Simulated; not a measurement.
# Na2MoO4: checks on the settings of a gradient run

Computed with an electronic-structure code (DFT, PBE, plane-wave PAW, default files, scalar-relativistic, as far as a step names no other, unless a step's input says otherwise).

**1. Starting point**

It takes space group Fd-3m (No. 227, cubic). The conventional cell has a = 9.031 Å, b = 9.031 Å, c = 9.031 Å, α = 90.00°, β = 90.00°, γ = 90.00°. Na (site symmetry -3m) has 6 O at 2.37 Å as nearest neighbours. Around Mo (site symmetry -43m) lie 4 O at 1.77 Å. O (site symmetry 3m) has 1 Mo at 1.77 Å and 3 Na at 2.37 Å as nearest neighbours.

Coordinates:

```xyz
14
Lattice="0.0000 4.5156 4.5156 4.5156 0.0000 4.5156 4.5156 4.5156 0.0000" Properties=species:S:1:pos:R:3 pbc="T T T"
Na    1.1289    1.1289    1.1289
Na    1.1289    3.3867    3.3867
Na    3.3867    3.3867    1.1289
Na    3.3867    1.1289    3.3867
Mo    4.5156    4.5156    4.5156
Mo    6.7735    6.7735    6.7735
O     7.7967    7.7967    7.7967
O     3.4924    5.5389    5.5389
O     5.5389    5.5389    3.4924
O     5.5389    3.4924    5.5389
O     5.7502    5.7502    7.7967
O     5.7502    7.7967    5.7502
O     3.4924    3.4924    3.4924
O     7.7967    5.7502    5.7502
```

The earlier run gave: gap on the mesh 4.48 eV, largest force 0.323 eV/Å, pressure 4.7 GPa.

The printed gradients, by site:

```tsv
site	atoms	first shell	V_zz (10²¹ V/m²)	η	C_Q (MHz)
Na	1, 2, 3, 4	6 O at 2.37 Å	1.00	0.00	2.51 (²³Na)
Mo	5, 6	4 O at 1.77 Å	0.00	–	0 (⁹⁵Mo)
O	7, 8, 9, 10, …	1 Mo at 1.77 Å; also 3 Na at 2.37 Å	2.31	0.00	-1.43 (¹⁷O)
```

Conventions: |V_zz| ≥ |V_yy| ≥ |V_xx|, η = (V_xx − V_yy)/V_zz, C_Q = eQV_zz/h. Q values from Pyykkö, Mol. Phys. 116, 1328 (2018).

**2. Settings changed: scf.mixing.algorithm = msr1, scf.mixing.beta = 0.1**

input.yaml

```yaml
crystal:
  lattice:
    - [0.0, 4.5156359413, 4.5156359413]
    - [4.5156359413, 0.0, 4.5156359413]
    - [4.5156359413, 4.5156359413, 0.0]
  atoms:
    - { symbol: Na, position: [0.125, 0.125, 0.125] }
    - { symbol: Na, position: [0.625, 0.125, 0.125] }
    - { symbol: Na, position: [0.125, 0.125, 0.625] }
    - { symbol: Na, position: [0.125, 0.625, 0.125] }
    - { symbol: Mo, position: [0.5, 0.5, 0.5] }
    - { symbol: Mo, position: [0.75, 0.75, 0.75] }
    - { symbol: O, position: [0.86330151, 0.86330151, 0.86330151] }
    - { symbol: O, position: [0.83990453, 0.38669849, 0.38669849] }
    - { symbol: O, position: [0.38669849, 0.38669849, 0.83990453] }
    - { symbol: O, position: [0.38669849, 0.83990453, 0.38669849] }
    - { symbol: O, position: [0.86330151, 0.86330151, 0.41009547] }
    - { symbol: O, position: [0.86330151, 0.41009547, 0.86330151] }
    - { symbol: O, position: [0.38669849, 0.38669849, 0.38669849] }
    - { symbol: O, position: [0.41009547, 0.86330151, 0.86330151] }
kpoints:
  mp_grid: { grid: [4, 4, 4] }
scf:
  occupations: { method: fermi_dirac, width: 0.02 }
  mixing: { algorithm: msr1, beta: 0.1 }
hamiltonian:
  xc: pbe
  pseudopotentials: { kind: paw }
output:
  forces: true
  stress: true
  populations: true
  efg:
    quadrupole_moments_barn: { Na: 0.104, Mo: -0.022, O: -0.02558 }
    contact_densities: true
```

Run with:

```bash
> dft run input.yaml --threads 1 --pin off --max-ram 2560MiB --backend cpu --events-out ev --progress --plain --runs-dir out
```

**Question.** How long does this run take on 1 thread of Arm Neoverse V1, shared host, and how much memory does it need?

About 9.6 s, with a peak of 0.51 GiB.
